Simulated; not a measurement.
# ScGaN: what a guessed cell relaxes into, part 4 of 4

Where does this trial cell of ScGaN go when cell and atoms are let free?

DFT PBE, scalar-relativistic, plane waves, PAW.

## 7. Changed: ecutwfc 550 eV, occupations.method tetrahedron_uncorrected, width left out

Contents of input.yaml:

```yaml
crystal:
  lattice:
    - [3.5336626312, 0.0, 0.0]
    - [-1.7668313156, 3.060241607, 0.0]
    - [0.0, 0.0, 4.9259884264]
  atoms:
    - { symbol: Sc, position: [0.6666666667, 0.3333333333, 0.5] }
    - { symbol: Ga, position: [0.0, 0.0, 0.0] }
    - { symbol: "N", position: [0.3333333333, 0.6666666667, 0.5] }
basis:
  ecutwfc: "550 eV"
kpoints:
  mp_grid: { grid: [18, 18, 10] }
hamiltonian:
  xc: pbe
scf:
  occupations: { method: tetrahedron_uncorrected }
output:
  forces: true
  eigenvalues: true
  stress: true
```

Run with:

```
$ dft run input.yaml --threads 1 --pin off --max-ram 2560MiB --backend cpu --events-out ev --progress --plain --runs-dir out
```

The log of the run, cut to the lines that bear on the results:

```text
Warning: RAYON_NUM_THREADS=1 ignored (pool sized by the plan → 1); use --threads N
[...]
Pseudopotentials: kind: paw
Pseudopotential: Sc, paw, valence charge 11, recommended cutoff 420 eV (normal), Sc.paw
Pseudopotential: Ga, paw, valence charge 13, recommended cutoff 420 eV (normal), Ga.paw
Pseudopotential: N, paw, valence charge 5, recommended cutoff 420 eV (normal), N.paw
Functional definition: PBE
[...]
Crystal: 3 atoms, lattice volume = 53.269 Å³
[...]
  atom   3  N     -0.00000000    -0.00000000     0.00000000
[...]
--- Stress (GPa, compression-positive) ---
       -0.011169      -0.000000       0.000000
       -0.000000      -0.011169       0.000000
        0.000000       0.000000       0.191583
  P = ⅓ Tr σ = 0.0564 GPa (0.564 kbar)
--- Band table (eV; the first three rows and the last of 222) ---
  k-point 0: bands = ["-40.3457", "-19.1726", "-18.8955", "-18.8955", "-6.5719", "-6.5131", "-6.5131", "-6.4916", "-6.4916", "-5.1249", "1.4359", "5.1717", "5.1717", "5.2138", "11.5319", "11.5319", "11.6419", "11.8061", "14.0223"]
[...]
```

Run time: 44 s. Hardware: 1 thread of AMD EPYC (Zen 3), shared host; peak memory 0.63 GiB.

| run | ending | energy change | pressure (GPa) | gap (eV) | force (eV/Å) | cycles | time |
| --- | --- | --- | --- | --- | --- | --- | --- |
| step 6 | converged | 0 | 0.0 | 0.00 | 0.00 | - | 5.4 min |
| variant | converged | +3.6 meV/atom (σ→0) | 0.1 | 0.00 | 0.00 | 8 | 44 s |

Changing the cutoff and smearing moves the energy by +3.6 meV/atom (σ→0 values). More than one kind of setting changed, and this run alone doesn't tell their shares apart.

## 8. Outcome

This closing draws on all 4 parts. Changes of volume or cell count from the first structure of part 1.

| quantity | value |
| --- | --- |
| symmetry at the end (tolerance 0.05 Å) | space group P-6m2 (No. 187) |
| conventional cell | a = 3.534 Å, b = 3.534 Å, c = 4.926 Å, α = 90.00°, β = 90.00°, γ = 120.00° |
| volume | 17.76 Å³/atom |
| energy over the elements (uncorrected; H, N, O, F and Cl as molecules) | -0.55 eV/atom |
| gap on the mesh | none (metal) |

The space group P-6m2 (No. 187) is kept, and the volume per atom grows by 6.7 % from the first guess. It lies below the elements, which doesn't yet make it stable: competing phases were not computed in this session. No finished test with a distortion of lower symmetry is shown, so the end may be a saddle point. A spin-polarised run here lost its starting moments, which speaks against magnetism, though one start doesn't rule it out. Other magnetic orders were not searched.
